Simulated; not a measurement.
# AlInSb2: one atom moved over a plane, part 2 of 2

The task, for AlInSb2: map the energy of atom 1 (Al) over a plane.

DFT r2SCAN, scalar-relativistic, plane waves, PAW. Earlier steps stand in the parts before.

## 6. p = -0.300, q = -0.150

Input file input.yaml:

```yaml
crystal:
  lattice:
    - [4.50616554, 0.0, 0.0]
    - [0.0, 4.50616554, 0.0]
    - [0.0, 0.0, 6.34882299]
  atoms:
    - { symbol: Al, position: [-0.0665754503, -0.0332877252, 0.0] }
    - { symbol: In, position: [0.5, 0.5, 0.5] }
    - { symbol: Sb, position: [0.0, 0.5, 0.23336537] }
    - { symbol: Sb, position: [0.5, 0.0, 0.76663463] }
basis:
  ecutwfc: 500
kpoints:
  mp_grid: { grid: [6, 6, 4] }
hamiltonian:
  xc: r2scan
scf:
  occupations: { method: gaussian, width: 0.05 }
output:
  forces: true
  stress: true
  eigenvalues: true
  write_density: true
  write_potential: true
  elf: true
  volumetric_format: npy
```

Run with:

```
dft run input.yaml --threads 1 --pin off --max-ram 2560MiB --backend cpu --events-out ev --progress --plain --runs-dir out
```

Log:

```text
Warning: RAYON_NUM_THREADS=1 ignored (pool sized by the plan → 1); use --threads N
Engine: dft, x86_64-unknown-linux-gnu
Pseudopotentials: kind: paw
Pseudopotential: Al, paw, valence charge 3, recommended cutoff 500 eV (meta_gga), Al.paw
Pseudopotential: In, paw, valence charge 13, recommended cutoff 500 eV (meta_gga), In.paw
Pseudopotential: Sb, paw, valence charge 15, recommended cutoff 500 eV (meta_gga), Sb.paw
Functional definition: r2SCAN
  parameter k0 = 0.174
  parameter k1 = 0.065
  parameter a1 = 4.9479
  exchange = r2scan_x(k0 = k0, k1 = k1, a1 = a1)
  correlation = r2scan_c
Crystal: 4 atoms, lattice volume = 128.916 Å³
Basis set: ecut = 500 eV, 3299 PW (Γ), exchange–correlation on 144×144×192 points (64 copies of the dense FFT grid, shifted against one another)
Bands: 28, of which v1, the nominal top of the filled ones, is band 23 counted from 1 (22 counted from 0)
Symmetry: 1 space group operations
Space group: P1 (ITA 1), of the structure as read, at distance tolerance 5.1e-5 Å
k-points: 76 of 144 (time reversal used)
Non-local potential: Al, projectors of the file, l = 0: 2, l = 1: 2, l = 2: 1
Non-local potential: In, projectors of the file, l = 0: 2, l = 1: 2, l = 2: 2, l = 3: 2
Non-local potential: Sb, projectors of the file, l = 0: 2, l = 1: 2, l = 2: 2, l = 3: 2
PAW form: soft (Blöchl's): semilocal exchange-correlation on the pseudo side does not see the compensation charge
PAW frozen core: Al, regenerated for the run's functional (the file was generated under x = pbe(κ = 0.804, μ = 0.2195149727645171), c = pbe(β = 0.06672455060314922))
PAW frozen core: In, regenerated for the run's functional (the file was generated under x = pbe(κ = 0.804, μ = 0.2195149727645171), c = pbe(β = 0.06672455060314922))
PAW frozen core: Sb, regenerated for the run's functional (the file was generated under x = pbe(κ = 0.804, μ = 0.2195149727645171), c = pbe(β = 0.06672455060314922))
PAW one-centre angular grid: Al, 302 points (default); XC on 160 Gauss nodes
PAW one-centre angular grid: In, 590 points (default); XC on 289 of its mesh's 2783 points in the sphere
PAW one-centre angular grid: Sb, 590 points (default); XC on 160 Gauss nodes
Initial density: superposition of atomic densities (neutral atoms: chi_scale 0, normalization atom), corrected by the library's trained network
Initial wavefunctions: pseudopotential atomic-orbital guess
Functional: x = r2scan, c = r2scan; τ floored in thin density (d = 2e-4 eV/Å³)
SCF iter   1: F=—  HF=-19151.059798 eV  |F-HF|=—  |Δ(HF+E_count)|=         —  Δρ=5.12e-3  dr2=2.57e-2  dr2_τ=1.31e-2  ethr=1.77e-3  ⟨swp⟩=7.8  Hψ=10705  notcnv=0
preconditioner: auto → Resta (q_TF=auto, 2.298 Å⁻¹)  ε∞=2.9  [insulator: Δε(μ)=0.618 eV  Ē_g=11.970 eV  σ=0.050 eV  W_gap=1.00  n_scr=28 (ndim 8)  ℏωp=16.7 eV  f_vac=0.056  D(μ)=0.00/eV (n_scr^D=0)  ε∞_Penn≈2.9]
SCF iter   2: F=—  HF=-19151.079383 eV  |F-HF|=—  |Δ(HF+E_count)|=   1.96e-2  Δρ=2.26e-3  dr2=5.44e-3  dr2_τ=8.77e-5  ethr=5.59e-5  ⟨swp⟩=2.0  Hψ=4029  notcnv=0  defer=76
SCF iter   3: F=—  HF=-19151.079009 eV  |F-HF|=—  |Δ(HF+E_count)|=   3.74e-4  Δρ=6.53e-4  dr2=4.37e-4  dr2_τ=1.23e-5  ethr=1.18e-5  ⟨swp⟩=2.0  Hψ=2466  notcnv=0  defer=76
SCF iter   4: F=—  HF=-19151.079047 eV  |F-HF|=—  |Δ(HF+E_count)|=   3.79e-5  Δρ=1.03e-4  dr2=1.91e-5  dr2_τ=6.69e-7  ethr=9.49e-7  ⟨swp⟩=2.0  Hψ=2654  notcnv=0  defer=76
SCF iter   5: F=—  HF=-19151.079051 eV  |F-HF|=—  |Δ(HF+E_count)|=   3.73e-6  Δρ=2.88e-5  dr2=1.54e-6  dr2_τ=4.40e-8  ethr=4.15e-8  ⟨swp⟩=2.0  Hψ=2685  notcnv=0  defer=76
SCF iter   6: F=-19151.079051 eV  HF=-19151.079051 eV  |F-HF|=4.93e-8  |Δ(HF+E_count)|=   6.34e-7  Δρ=8.46e-6  dr2=8.59e-8  dr2_τ=2.35e-9  ethr=2.17e-10  ⟨swp⟩=13.2  Hψ=17615  notcnv=0
SCF 1 converged in 6 iterations: F = -19151.079051 eV  dr2 = 8.59e-8
SCF converged after 6 iterations
Free energy (F): -19151.079051 eV
Harris-Foulkes:  -19151.079051 eV  (|F-HF|=4.93e-8)
Internal energy: -19151.079051 eV  (E = F + TS)
E sigma→0 (E₀):  -19151.079051 eV
Fermi energy:    6.943194 eV
--- Per-component energies (eV) ---
  E_band       = -508.974321
  E_kinetic    = 678.417986
  E_local      = -5315.482788  (includes V_loc(G=0)·N_el)
  E_nonlocal   = 1105.861020
  E_hartree    = 2338.723892
  E_xc         = -490.971576
  E_vxc        = -341.321590  (∫ρ·V_xc dr)
  E_paw        = -13864.884133  (= ΣΔE_a)
  E_vpaw       = -1336.289012  (= ΣTr[D̂ρ^β])
  E_aug_tail   = 0.000006  (compensation charges beyond the density's cutoff)
  E_vtau       = 22.385936  (kinetic-family band-sum trace: ∫τ·v_τ [+ j·A + Jᵃ·Aᵃ] dr)
  E_ewald      = -3604.660970
  E_core_change = 1.917512  (= ΣΔE_core)
  E_smearing   = -0.000000  (= −TS)
  E_closure    = -0.000000  (closes the sum)
  Σ components = -19151.079051   (vs F -19151.079051, Δ=0.00e0)
--- Forces (eV/Å), atoms counted from 1 ---
  atom   1  Al     2.14410221     0.90979439     0.62859075
  atom   2  In     0.16253343     0.08215252     0.01506887
  atom   3  Sb    -0.22497403    -0.94689852    -0.00303380
  atom   4  Sb    -2.08165098    -0.04504462    -0.64062608
  max |Σ_I F_I| component: 1.06e-5 eV/Å
--- Stress (GPa, compression-positive) ---
        1.603051      -0.552112       2.607463
       -0.552090      -0.038060      -1.210649
        2.607459      -1.210647       1.330555
  P = ⅓ Tr σ = 0.9652 GPa (9.652 kbar)
--- Band table (eV; the first three rows and the last of 76) ---
  k-point 0: bands = ["-22.6929", "-22.6843", "-22.6790", "-22.6713", "-22.6539", "-22.6474", "-22.6423", "-22.6361", "-22.6276", "-22.6229", "-8.6348", "-8.5685", "-8.5660", "-8.5099", "-8.5010", "-4.6305", "-2.6143", "0.5689", "4.0785", "4.1204", "5.9071", "6.4565", "6.6143", "7.3420", "7.9186", "8.0489", "9.6357", "9.7098"]
  k-point 1: bands = ["-22.6927", "-22.6844", "-22.6790", "-22.6713", "-22.6539", "-22.6473", "-22.6422", "-22.6361", "-22.6277", "-22.6230", "-8.6356", "-8.5687", "-8.5663", "-8.5093", "-8.5010", "-4.4364", "-3.0966", "1.2977", "4.1983", "4.3145", "4.8251", "5.8773", "5.9512", "7.7469", "8.2610", "8.9630", "9.3605", "10.4990"]
  k-point 2: bands = ["-22.6926", "-22.6845", "-22.6790", "-22.6712", "-22.6540", "-22.6473", "-22.6422", "-22.6361", "-22.6277", "-22.6230", "-8.6364", "-8.5690", "-8.5665", "-8.5087", "-8.5010", "-3.9408", "-3.8157", "2.5195", "3.1810", "4.7553", "4.9023", "5.1681", "5.2057", "8.0219", "8.2909", "9.3674", "9.6798", "11.9521"]
  k-point 75: bands = ["-22.6912", "-22.6838", "-22.6780", "-22.6717", "-22.6536", "-22.6446", "-22.6432", "-22.6338", "-22.6264", "-22.6235", "-8.6178", "-8.6150", "-8.5411", "-8.5206", "-8.4978", "-2.6896", "-2.5652", "0.7521", "0.9008", "3.1835", "3.4844", "3.6988", "3.7962", "10.2470", "10.5611", "10.7843", "10.8062", "10.9977"]
```

Run time: 98 s. Hardware: 1 thread of AMD EPYC (Zen 3), shared host; peak memory 0.73 GiB.

Density in a lattice plane of the grid's cell (edges 4.51 and 6.35 Å, at 0.500 of the third edge), which holds In and Sb.

Ten even steps from ' ' (0.01 e/Å³) to '@' (20.51 e/Å³):
```
                                    
                                    
                                    
                                    
                                    
                                    
                                    
                ......              
              ..------..            
              ::==++==::            
              ..------..            
                ......              
                                    
--::..                          ..::
@@**::                          ::**
##++::                          ::++
::..                              ..
                                    
                                    
                                    
```
Columns run along the first of these edges and rows up along the second, over one cell in 18 and 20 even steps from the bottom left corner. Atoms in the plane (fractional): In at (0.50, 0.50), Sb at (0.00, 0.23).

ELF in the same plane.

Values, 12 rows by 8 columns:
```
0.21 0.11 0.03 0.02 0.02 0.02 0.04 0.13
0.02 0.02 0.03 0.06 0.07 0.05 0.03 0.02
0.01 0.02 0.08 0.19 0.23 0.19 0.08 0.02
0.02 0.05 0.19 0.22 0.23 0.22 0.20 0.06
0.10 0.16 0.22 0.25 0.10 0.25 0.23 0.17
0.45 0.44 0.23 0.11 0.00 0.11 0.24 0.45
0.47 0.62 0.39 0.22 0.10 0.22 0.40 0.62
0.17 0.33 0.66 0.29 0.23 0.30 0.65 0.32
0.00 0.11 0.51 0.49 0.23 0.47 0.48 0.11
0.03 0.24 0.49 0.35 0.07 0.30 0.44 0.23
0.37 0.44 0.50 0.14 0.02 0.13 0.45 0.43
0.58 0.50 0.20 0.03 0.01 0.03 0.20 0.49
```
Columns run along the first of these edges and rows up along the second, over one cell in 8 and 12 even steps from the bottom left corner. Atoms in the plane (fractional): In at (0.50, 0.50), Sb at (0.00, 0.23).

Both are smooth fields of the valence electrons: close to the nuclei they are not physical.

The highest ELF values outside the cores: 0.92 on the Al–Sb line, 1.0 Å from Al; 0.69 on the Sb–In line, 1.3 Å from Sb.

## 7. p = -0.150, q = 0.000

Changes to input.yaml since step 6:

```diff
@@ -6,3 +6,3 @@
   atoms:
-    - { symbol: Al, position: [-0.0665754503, -0.0332877252, 0.0] }
+    - { symbol: Al, position: [-0.0332877252, 0.0, 0.0] }
     - { symbol: In, position: [0.5, 0.5, 0.5] }
@@ -22,5 +22 @@
   eigenvalues: true
-  write_density: true
-  write_potential: true
-  elf: true
-  volumetric_format: npy
```

Run with:

```
dft run input.yaml --threads 1 --pin off --max-ram 2560MiB --backend cpu --events-out ev --progress --plain --runs-dir out
```

Log:

```text
[... 39 lines left out ...]
SCF 1 converged in 6 iterations: F = -19151.391295 eV  dr2 = 7.52e-8
SCF converged after 6 iterations
Free energy (F): -19151.391295 eV
Harris-Foulkes:  -19151.391295 eV  (|F-HF|=4.65e-8)
Internal energy: -19151.391295 eV  (E = F + TS)
E sigma→0 (E₀):  -19151.391295 eV
Fermi energy:    6.931466 eV
--- Per-component energies (eV) ---
  E_band       = -508.338080
  E_kinetic    = 677.983834
  E_local      = -5311.109391  (includes V_loc(G=0)·N_el)
  E_nonlocal   = 1105.651332
  E_hartree    = 2337.112587
  E_xc         = -490.842463
  E_vxc        = -341.130069  (∫ρ·V_xc dr)
  E_paw        = -13864.872648  (= ΣΔE_a)
  E_vpaw       = -1336.321490  (= ΣTr[D̂ρ^β])
  E_aug_tail   = 0.000006  (compensation charges beyond the density's cutoff)
  E_vtau       = 22.357424  (kinetic-family band-sum trace: ∫τ·v_τ [+ j·A + Jᵃ·Aᵃ] dr)
  E_ewald      = -3607.232063
  E_core_change = 1.917512  (= ΣΔE_core)
  E_smearing   = -0.000000  (= −TS)
  E_closure    = -0.000000  (closes the sum)
  Σ components = -19151.391295   (vs F -19151.391295, Δ=0.00e0)
--- Forces (eV/Å), atoms counted from 1 ---
  atom   1  Al     1.06353838     0.00000000     0.20312789
  atom   2  In     0.08491663     0.00000000     0.00528525
  atom   3  Sb    -0.12474227     0.00000000    -0.05846597
  atom   4  Sb    -1.02370581     0.00000000    -0.14994834
  max |Σ_I F_I| component: 6.93e-6 eV/Å
--- Stress (GPa, compression-positive) ---
        0.319133       0.000000       1.221570
        0.000000      -0.238773       0.000000
        1.221563       0.000000       0.250883
  P = ⅓ Tr σ = 0.1104 GPa (1.104 kbar)
--- Band table (eV; the first three rows and the last of 56) ---
  k-point 0: bands = ["-22.6718", "-22.6689", "-22.6662", "-22.6645", "-22.6521", "-22.6396", "-22.6390", "-22.6369", "-22.6349", "-22.6297", "-8.6014", "-8.5341", "-8.5336", "-8.4761", "-8.4682", "-4.5963", "-2.5710", "0.6135", "4.0672", "4.0813", "6.1464", "6.4165", "6.5126", "7.3503", "7.9831", "8.0616", "9.6716"]
  k-point 1: bands = ["-22.6715", "-22.6691", "-22.6661", "-22.6645", "-22.6522", "-22.6396", "-22.6390", "-22.6368", "-22.6349", "-22.6298", "-8.6022", "-8.5343", "-8.5338", "-8.4755", "-8.4682", "-4.4014", "-3.0578", "1.3577", "4.2638", "4.2723", "4.8140", "5.8751", "5.8935", "7.8144", "8.3440", "8.9814", "9.3561"]
  k-point 2: bands = ["-22.6712", "-22.6693", "-22.6660", "-22.6646", "-22.6523", "-22.6396", "-22.6390", "-22.6367", "-22.6349", "-22.6299", "-8.6030", "-8.5345", "-8.5340", "-8.4750", "-8.4682", "-3.8916", "-3.7933", "2.6446", "3.2392", "4.6747", "4.7321", "5.2174", "5.2181", "8.0707", "8.3401", "9.4374", "9.7136"]
  k-point 55: bands = ["-22.6705", "-22.6686", "-22.6664", "-22.6602", "-22.6535", "-22.6384", "-22.6377", "-22.6369", "-22.6322", "-22.6312", "-8.5833", "-8.5828", "-8.5076", "-8.4877", "-8.4642", "-2.5815", "-2.5408", "0.7770", "0.8185", "3.2979", "3.5033", "3.6730", "3.7013", "10.4326", "10.6627", "10.7590", "10.8609"]
```

Run time: 57 s. Hardware: 1 thread of AMD EPYC (Zen 3), shared host; peak memory 0.71 GiB.

## 8. At p = -0.150, q = -0.150

Changes to input.yaml since step 7:

```diff
@@ -6,3 +6,3 @@
   atoms:
-    - { symbol: Al, position: [-0.0332877252, 0.0, 0.0] }
+    - { symbol: Al, position: [-0.0332877252, -0.0332877252, 0.0] }
     - { symbol: In, position: [0.5, 0.5, 0.5] }
```

Run with:

```
dft run input.yaml --threads 1 --pin off --max-ram 2560MiB --backend cpu --events-out ev --progress --plain --runs-dir out
```

Log:

```text
Warning: RAYON_NUM_THREADS=1 ignored (pool sized by the plan → 1); use --threads N
Engine: dft, x86_64-unknown-linux-gnu
Pseudopotentials: kind: paw
Pseudopotential: Al, paw, valence charge 3, recommended cutoff 500 eV (meta_gga), Al.paw
Pseudopotential: In, paw, valence charge 13, recommended cutoff 500 eV (meta_gga), In.paw
Pseudopotential: Sb, paw, valence charge 15, recommended cutoff 500 eV (meta_gga), Sb.paw
Functional definition: r2SCAN
  parameter k0 = 0.174
  parameter k1 = 0.065
  parameter a1 = 4.9479
  exchange = r2scan_x(k0 = k0, k1 = k1, a1 = a1)
  correlation = r2scan_c
Crystal: 4 atoms, lattice volume = 128.916 Å³
Basis set: ecut = 500 eV, 3299 PW (Γ), exchange–correlation on 144×144×192 points (64 copies of the dense FFT grid, shifted against one another)
Bands: 28, of which v1, the nominal top of the filled ones, is band 23 counted from 1 (22 counted from 0)
Symmetry: 2 space group operations
Space group: C2 (ITA 5), of the structure as read, at distance tolerance 5.1e-5 Å
k-points: 47 of 144 (time reversal used)
Non-local potential: Al, projectors of the file, l = 0: 2, l = 1: 2, l = 2: 1
Non-local potential: In, projectors of the file, l = 0: 2, l = 1: 2, l = 2: 2, l = 3: 2
Non-local potential: Sb, projectors of the file, l = 0: 2, l = 1: 2, l = 2: 2, l = 3: 2
PAW form: soft (Blöchl's): semilocal exchange-correlation on the pseudo side does not see the compensation charge
PAW frozen core: Al, regenerated for the run's functional (the file was generated under x = pbe(κ = 0.804, μ = 0.2195149727645171), c = pbe(β = 0.06672455060314922))
PAW frozen core: In, regenerated for the run's functional (the file was generated under x = pbe(κ = 0.804, μ = 0.2195149727645171), c = pbe(β = 0.06672455060314922))
PAW frozen core: Sb, regenerated for the run's functional (the file was generated under x = pbe(κ = 0.804, μ = 0.2195149727645171), c = pbe(β = 0.06672455060314922))
PAW one-centre angular grid: Al, 302 points (default); XC on 160 Gauss nodes
PAW one-centre angular grid: In, 590 points (default); XC on 289 of its mesh's 2783 points in the sphere
PAW one-centre angular grid: Sb, 590 points (default); XC on 160 Gauss nodes
Initial density: superposition of atomic densities (neutral atoms: chi_scale 0, normalization atom), corrected by the library's trained network
Initial wavefunctions: pseudopotential atomic-orbital guess
Functional: x = r2scan, c = r2scan; τ floored in thin density (d = 2e-4 eV/Å³)
SCF iter   1: F=—  HF=-19151.295233 eV  |F-HF|=—  |Δ(HF+E_count)|=         —  Δρ=5.06e-3  dr2=2.55e-2  dr2_τ=1.26e-2  ethr=1.77e-3  ⟨swp⟩=7.7  Hψ=6588  notcnv=0
preconditioner: auto → Resta (q_TF=auto, 2.298 Å⁻¹)  ε∞=2.9  [insulator: Δε(μ)=0.758 eV  Ē_g=11.981 eV  σ=0.050 eV  W_gap=1.00  n_scr=28 (ndim 8)  ℏωp=16.7 eV  f_vac=0.059  D(μ)=0.00/eV (n_scr^D=0)  ε∞_Penn≈2.9]
SCF iter   2: F=—  HF=-19151.315381 eV  |F-HF|=—  |Δ(HF+E_count)|=   2.01e-2  Δρ=2.23e-3  dr2=5.47e-3  dr2_τ=8.33e-5  ethr=5.55e-5  ⟨swp⟩=2.0  Hψ=2493  notcnv=0  defer=47
SCF iter   3: F=—  HF=-19151.314963 eV  |F-HF|=—  |Δ(HF+E_count)|=   4.18e-4  Δρ=6.40e-4  dr2=4.44e-4  dr2_τ=1.10e-5  ethr=1.19e-5  ⟨swp⟩=2.0  Hψ=1526  notcnv=0
automatic band count: iteration 3 solves 27 bands in place of 28: the levels show a gap, and the empty bands left out lie too high to hold charge; the band table lists the bands solved (type scf.n_extra_bands for more)
SCF iter   4: F=—  HF=-19151.314996 eV  |F-HF|=—  |Δ(HF+E_count)|=   3.33e-5  Δρ=1.01e-4  dr2=1.92e-5  dr2_τ=6.70e-7  ethr=9.65e-7  ⟨swp⟩=2.0  Hψ=1636  notcnv=0
SCF iter   5: F=—  HF=-19151.315003 eV  |F-HF|=—  |Δ(HF+E_count)|=   7.32e-6  Δρ=2.88e-5  dr2=1.52e-6  dr2_τ=4.21e-8  ethr=4.17e-8  ⟨swp⟩=2.0  Hψ=1645  notcnv=0
SCF iter   6: F=-19151.315004 eV  HF=-19151.315004 eV  |F-HF|=4.77e-8  |Δ(HF+E_count)|=   6.55e-7  Δρ=8.25e-6  dr2=7.77e-8  dr2_τ=2.16e-9  ethr=2.17e-10  ⟨swp⟩=5.9  Hψ=6598  notcnv=0
SCF 1 converged in 6 iterations: F = -19151.315004 eV  dr2 = 7.77e-8
SCF converged after 6 iterations
Free energy (F): -19151.315004 eV
Harris-Foulkes:  -19151.315004 eV  (|F-HF|=4.77e-8)
Internal energy: -19151.315004 eV  (E = F + TS)
E sigma→0 (E₀):  -19151.315004 eV
Fermi energy:    6.949024 eV
--- Per-component energies (eV) ---
  E_band       = -508.495476
  E_kinetic    = 678.091660
  E_local      = -5312.202962  (includes V_loc(G=0)·N_el)
  E_nonlocal   = 1105.703473
  E_hartree    = 2337.517361
  E_xc         = -490.874228
  E_vxc        = -341.177417  (∫ρ·V_xc dr)
  E_paw        = -13864.876041  (= ΣΔE_a)
  E_vpaw       = -1336.314609  (= ΣTr[D̂ρ^β])
  E_aug_tail   = 0.000006  (compensation charges beyond the density's cutoff)
  E_vtau       = 22.364574  (kinetic-family band-sum trace: ∫τ·v_τ [+ j·A + Jᵃ·Aᵃ] dr)
  E_ewald      = -3606.591785
  E_core_change = 1.917512  (= ΣΔE_core)
  E_smearing   = -0.000000  (= −TS)
  E_closure    = 0.000000  (closes the sum)
  Σ components = -19151.315004   (vs F -19151.315004, Δ=0.00e0)
--- Forces (eV/Å), atoms counted from 1 ---
  atom   1  Al     1.02512414     1.02512414     0.00000000
  atom   2  In     0.08418252     0.08418252     0.00000000
  atom   3  Sb    -0.10536560    -1.00393493     0.11029911
  atom   4  Sb    -1.00393493    -0.10536560    -0.11029911
  max |Σ_I F_I| component: 6.13e-6 eV/Å
--- Stress (GPa, compression-positive) ---
        0.226473      -0.277624       1.216820
       -0.277624       0.226473      -1.216820
        1.216824      -1.216824       0.508634
  P = ⅓ Tr σ = 0.3205 GPa (3.205 kbar)
--- Band table (eV; the first three rows and the last of 47) ---
  k-point 0: bands = ["-22.6759", "-22.6730", "-22.6695", "-22.6689", "-22.6429", "-22.6428", "-22.6387", "-22.6375", "-22.6342", "-22.6317", "-8.6099", "-8.5428", "-8.5418", "-8.4847", "-8.4765", "-4.6049", "-2.5821", "0.6014", "4.0802", "4.0814", "6.0647", "6.4388", "6.5496", "7.3487", "7.9693", "8.0491", "9.6463"]
  k-point 1: bands = ["-22.6755", "-22.6732", "-22.6695", "-22.6689", "-22.6430", "-22.6428", "-22.6386", "-22.6376", "-22.6339", "-22.6320", "-8.6107", "-8.5430", "-8.5420", "-8.4841", "-8.4765", "-4.4101", "-3.0679", "1.3417", "4.2338", "4.2954", "4.8184", "5.8779", "5.9061", "7.7990", "8.3187", "8.9763", "9.3565"]
  k-point 2: bands = ["-22.6749", "-22.6737", "-22.6694", "-22.6690", "-22.6431", "-22.6428", "-22.6384", "-22.6378", "-22.6334", "-22.6325", "-8.6115", "-8.5433", "-8.5422", "-8.4835", "-8.4765", "-3.9014", "-3.8018", "2.6124", "3.2190", "4.7328", "4.7439", "5.1999", "5.2193", "8.0619", "8.3227", "9.4201", "9.7038"]
  k-point 46: bands = ["-22.6736", "-22.6716", "-22.6701", "-22.6684", "-22.6431", "-22.6413", "-22.6356", "-22.6354", "-22.6343", "-22.6338", "-8.5920", "-8.5909", "-8.5161", "-8.4960", "-8.4727", "-2.5900", "-2.5668", "0.7707", "0.8397", "3.2646", "3.4979", "3.6794", "3.7301", "10.3734", "10.6935", "10.7191", "10.8466"]
```

Wall time 44 s (1 thread of AMD EPYC (Zen 3), shared host); peak memory 0.69 GiB.

## 9. The scan collected

Energy above the undisturbed cell in eV/cell; points alike by symmetry are filled in, and a dash was not computed:

```
 p \ q  -0.300  -0.150  0.000  0.150  0.300
-0.300   0.601   0.391  0.324  0.391  0.601
-0.150   0.391   0.155  0.079  0.155  0.391
 0.000   0.324   0.079  0.000  0.079  0.324
 0.150   0.391   0.155  0.079  0.155  0.391
 0.300   0.601   0.391  0.324  0.391  0.601
```

Pressure in GPa:

```csv
p \ q,-0.300,-0.150,0.000,0.150,0.300
-0.300,1.5,1.0,0.8,1.0,1.5
-0.150,1.0,0.3,0.1,0.3,1.0
0.000,0.8,0.1,-0.1,0.1,0.8
0.150,1.0,0.3,0.1,0.3,1.0
0.300,1.5,1.0,0.8,1.0,1.5
```

Gap on the mesh in eV:

```csv
p \ q,-0.300,-0.150,0.000,0.150,0.300
-0.300,0.62,0.66,0.67,0.66,0.62
-0.150,0.66,0.80,0.84,0.80,0.66
0.000,0.67,0.84,0.94,0.84,0.67
0.150,0.66,0.80,0.84,0.80,0.66
0.300,0.62,0.66,0.67,0.66,0.62
```

## 10. Summary of results

This closing draws on all 2 parts.

| quantity | value |
| --- | --- |
| highest point | 0.601 eV/cell at (p, q) = (-0.300, -0.300) |
| lowest point away from the origin | 0.079 eV/cell at (-0.150, 0.000) |

In words: The undisturbed cell is the lowest computed point. The gap on the mesh runs from 0.62 to 0.94 eV over the map. These runs have no spin-orbit coupling; with Sb it would split and shift bands.

These are semilocal Kohn-Sham gaps, which aren't the measured quantity. Such gaps usually fall short of the measured ones; spin-orbit coupling, left out here, narrows gaps with Sb, so the two errors partly cancel.
